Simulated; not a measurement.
# PbF2 (Fluorocronite): Wannier runs under varied settings

Which of these Wannier inputs for PbF2 (Fluorocronite) end well? Each is run as it stands.

The COD entry's cell or inner coordinates are ideal or old and differ from later refinements, so a difference from it is no clean test against experiment.

Computed with an electronic-structure code (plane waves, PAW; the settings change from run to run, as each input shows, unless a step's input says otherwise).

2 further runs of the same task are left out: 2 that didn't finish. Runs told in other sessions of the task aren't counted.

## 1. The system as given

Symmetry: Fm-3m, No. 225, cubic system. Conventional cell: a = 5.892 Å, b = 5.892 Å, c = 5.892 Å, α = 90.00°, β = 90.00°, γ = 90.00°. Pb (site symmetry m-3m) has 8 F at 2.55 Å in its first shell of neighbours. F (site symmetry -43m) is surrounded by 4 Pb at 2.55 Å.

Structure file:

```cif
data_structure
_symmetry_space_group_name_H-M 'Fm-3m'
_symmetry_Int_Tables_number 225
_cell_length_a 5.8916
_cell_length_b 5.8916
_cell_length_c 5.8916
_cell_angle_alpha 90.000
_cell_angle_beta 90.000
_cell_angle_gamma 90.000
_cell_volume 204.50
loop_
_atom_site_label
_atom_site_type_symbol
_atom_site_symmetry_multiplicity
_atom_site_Wyckoff_symbol
_atom_site_fract_x
_atom_site_fract_y
_atom_site_fract_z
_atom_site_occupancy
Pb1 Pb 4 a 0.00000 0.00000 0.00000 1
F1 F 8 c 0.25000 0.75000 0.75000 1
```

Cell and atoms come from an earlier r2SCAN+rVV10 relaxation. No run includes spin-orbit coupling, which matters for Pb.

## 2. Try 1

Input file input.yaml:

```yaml
crystal:
  lattice:
    - [0.0, 2.9458082858, 2.9458082858]
    - [2.9458082858, 0.0, 2.9458082858]
    - [2.9458082858, 2.9458082858, 0.0]
  atoms:
    - { symbol: Pb, position: [0.0, 0.0, 0.0] }
    - { symbol: F, position: [0.25, 0.25, 0.25] }
    - { symbol: F, position: [0.75, 0.75, 0.75] }
kpoints:
  mp_grid: { grid: [6, 6, 6] }
  band_path:
    path:
      - [[0.0, 0.0, 0.0], [0.5, -1.072956095547e-34, 0.5], [0.625, 0.25, 0.625]]
      - [[0.375, 0.375, 0.75], [0.0, 0.0, 0.0], [0.5, 0.5, 0.5], [0.5, 0.25, 0.75], [0.5, -1.072956095547e-34, 0.5]]
    npoints: 10
hamiltonian:
  xc: pbe
scf:
  occupations: { method: fixed }
  n_extra_bands: 6
output:
  forces: false
  stress: false
  eigenvalues: true
  wannier:
    kmesh: [6, 6, 6]
    projections: [{ species: F, l: s, shell: 2 }, { species: F, l: p, shell: 2 }]
    minimise: true
    write_hr: true
    conv_tol: 1.0e-08
    max_iter: 1000
```

Run with:

```sh
$ dft run input.yaml --threads 4 --pin off --max-ram 3686MiB --backend cpu --events-out ev --progress --plain --runs-dir out
```

Log, shortened:

```text
Warning: RAYON_NUM_THREADS=4 ignored (pool sized by the plan → 4); use --threads N
scf.n_extra_bands = 6 over 14 filled bands (N_el = 28.0): the run solves 20 bands
[...]
Pseudopotentials: kind: paw
Pseudopotential: Pb, paw, valence charge 14, recommended cutoff 420 eV (normal), Pb.paw
Pseudopotential: F, paw, valence charge 7, recommended cutoff 420 eV (normal), F.paw
Functional definition: PBE
[...]
Crystal: 3 atoms, lattice volume = 51.126 Å³
Basis set: ecut = 420 eV, 965 PW (Γ)
Bands: 20, of which v1, the nominal top of the filled ones, is band 14 counted from 1 (13 counted from 0)
Symmetry: 48 space group operations
Space group: Fm-3m (ITA 225), of the structure as read, at distance tolerance 3.7e-5 Å
k-points: 16 of 216
[...]
SCF iter   1: F=—  HF=-13524.676796 eV  |F-HF|=—  |Δ(HF+E_count)|=         —  Δρ=4.79e-4  dr2=4.95e-5  ethr=1.77e-3  ⟨swp⟩=4.5  Hψ=1309  notcnv=0  defer=57
[...]
SCF iter   6: F=-13524.675906 eV  HF=-13524.675906 eV  |F-HF|=3.82e-9  |Δ(HF+E_count)|=   9.12e-8  Δρ=2.23e-6  dr2=1.02e-9  ethr=3.57e-10  ⟨swp⟩=9.5  Hψ=1532  notcnv=0
[...]
NSCF: frozen V_eff on 62 k-points
NSCF: frozen V_eff on 19 k-points
the Wannier pass solved 19 of the 216 points of its mesh, and has the states at the others by symmetry: states obtained by the crystal's operations at points that were solved too leave a residual of 3.18e-13 eV (read by the count's bands and the next), within 4.17e-6 eV
SCF converged after 6 iterations
Free energy (F): -13524.675906 eV
[...]
E sigma→0 (E₀):  -13524.675906 eV
Fermi energy:    5.288944 eV
[...]
--- Band table (eV; the first three rows and the last of 16) ---
  k-point 0: bands = ["-15.9413", "-15.2906", "-9.1546", "-9.1546", "-9.1546", "-9.0885", "-9.0885", "0.6698", "2.7119", "2.7119", "2.7119", "3.2099", "3.2099", "3.2099", "12.1073", "12.1073", "12.1073", "16.0055", "20.5026", "20.5026"]
[...]
Wannier search: line search 1 of at most 1000: gauge-dependent spread (as the search counts it) 1.8958556 Å², largest recent change 2.8e-2 Å² and fall left 3.6e-5 Å² against conv_tol 1.0e-8 Å², 0 stops escaped
```

Wall time 1.3 s (4 threads of Arm Neoverse V2, shared host); peak memory 0.32 GiB.

wannier.win names the bands that the functions span: 1-2, 9-14 (counted from 1; 14 are filled).

The head of wannier.spreads.toml:

```toml
omega_i_ang2 = 8.004265513975042
omega_d_ang2 = 0.04006241919868141
omega_od_ang2 = 0.6904936833897161
omega_total_ang2 = 8.73482161656344
least_projectability = 0.4437781891871727
b_vectors_match_mmn = true
n_iter = 20
converged = true
rejected_fitted_steps = 0
```

The functions (centres in Å, on-site energies from the top of the filled bands):

```csv
n,x,y,z,spread (Å²),on-site (eV),nearest atoms,distance (Å)
1,1.699,1.699,1.247,1.092,-6.877,F2,0.39
2,4.193,4.645,4.193,1.092,-6.877,F3,0.39
3,1.247,1.699,1.699,1.092,-6.877,F2,0.39
4,1.247,1.247,1.247,1.092,-6.877,F2,0.39
5,1.699,1.247,1.699,1.092,-6.877,F2,0.39
6,4.645,4.645,4.645,1.092,-6.877,F3,0.39
7,4.645,4.193,4.193,1.092,-6.877,F3,0.39
8,4.193,4.193,4.645,1.092,-6.877,F3,0.39
```

Along the path each interpolated band stays within 0.00, 0.00, 0.00, 0.00, 0.00, 0.00, 0.00, 0.00 eV of the nearest computed level, from the lowest band up.

## 3. Try 2

Edit input.yaml of step 2 so:

```diff
@@ -27,6 +27,10 @@
     kmesh: [6, 6, 6]
-    projections: [{ species: F, l: s, shell: 2 }, { species: F, l: p, shell: 2 }]
+    projections: [{ species: F, l: p, shell: 2 }]
     minimise: true
     write_hr: true
-    conv_tol: 1.0e-08
+    conv_tol: 0.001
     max_iter: 1000
+  write_density: true
+  write_potential: true
+  elf: true
+  volumetric_format: npy
```

Run with:

```sh
$ dft run input.yaml --threads 4 --pin off --max-ram 3686MiB --backend cpu --events-out ev --progress --plain --runs-dir out
```

Log, shortened:

```text
Warning: RAYON_NUM_THREADS=4 ignored (pool sized by the plan → 4); use --threads N
scf.n_extra_bands = 6 over 14 filled bands (N_el = 28.0): the run solves 20 bands
[...]
[... 4 set-up lines as earlier in the session ...]
[...]
Crystal: 3 atoms, lattice volume = 51.126 Å³
Basis set: ecut = 420 eV, 965 PW (Γ)
Bands: 20, of which v1, the nominal top of the filled ones, is band 14 counted from 1 (13 counted from 0)
[... 2 set-up lines as earlier in the session ...]
k-points: 16 of 216
[...]
SCF iter   1: F=—  HF=-13524.676796 eV  |F-HF|=—  |Δ(HF+E_count)|=         —  Δρ=4.79e-4  dr2=4.95e-5  ethr=1.77e-3  ⟨swp⟩=4.5  Hψ=1309  notcnv=0  defer=57
[...]
NSCF: frozen V_eff on 62 k-points
NSCF: frozen V_eff on 19 k-points
the Wannier pass solved 19 of the 216 points of its mesh, and has the states at the others by symmetry: states obtained by the crystal's operations at points that were solved too leave a residual of 3.18e-13 eV (read by the count's bands and the next), within 4.17e-6 eV
SCF converged after 6 iterations
Free energy (F): -13524.675906 eV
[...]
E sigma→0 (E₀):  -13524.675906 eV
Fermi energy:    5.288944 eV
[...]
--- Band table (eV; the first three rows and the last of 16) ---
  k-point 0: bands = ["-15.9413", "-15.2906", "-9.1546", "-9.1546", "-9.1546", "-9.0885", "-9.0885", "0.6698", "2.7119", "2.7119", "2.7119", "3.2099", "3.2099", "3.2099", "12.1073", "12.1073", "12.1073", "16.0055", "20.5026", "20.5026"]
[...]
Wannier search: line search 1 of at most 1000: gauge-dependent spread (as the search counts it) 0.8460215 Å², largest recent change 4.0e-3 Å² and fall left 1.2e-6 Å² against conv_tol 1.0e-3 Å², 0 stops escaped
```

Run time: 1.1 s. Hardware: 4 threads of Arm Neoverse V2, shared host; peak memory 0.33 GiB.

wannier.win names the bands that the functions span: 9-14 (counted from 1; 14 are filled).

The head of wannier.spreads.toml:

```toml
omega_i_ang2 = 8.230353421693415
omega_d_ang2 = 0.04058688735804054
omega_od_ang2 = 0.6225820135418866
omega_total_ang2 = 8.893522322593343
least_projectability = 0.44377818918717254
b_vectors_match_mmn = true
n_iter = 14
converged = true
rejected_fitted_steps = 0
```

The functions (centres in Å, on-site energies from the top of the filled bands):

```csv
n,x,y,z,spread (Å²),on-site (eV),nearest atoms,distance (Å)
1,1.404,1.340,1.403,1.482,-2.198,F2,0.17
2,1.404,1.543,1.606,1.482,-2.198,F2,0.17
3,1.608,1.539,1.407,1.483,-2.198,F2,0.16
4,4.487,4.553,4.487,1.482,-2.198,F3,0.16
5,4.285,4.351,4.487,1.482,-2.198,F3,0.16
6,4.488,4.350,4.285,1.482,-2.198,F3,0.17
```

Along the path each interpolated band stays within 0.00, 0.00, 0.00, 0.00, 0.00, 0.01 eV of the nearest computed level, from the lowest band up.

## 4. How the runs ended

```tsv
try	settings	ended	result	time
1	PBE, 8 functions, 6×6×6	converged	spread 8.73 Å²	1.3 s
2	PBE, 6 functions, 6×6×6	converged	spread 8.89 Å²	1.1 s
```

In words: 2 converged. Over the sound inputs the mean spread of a function spans 1.09 to 1.48 Å². These values shouldn't be quoted for the material: the settings weren't chosen for accuracy.
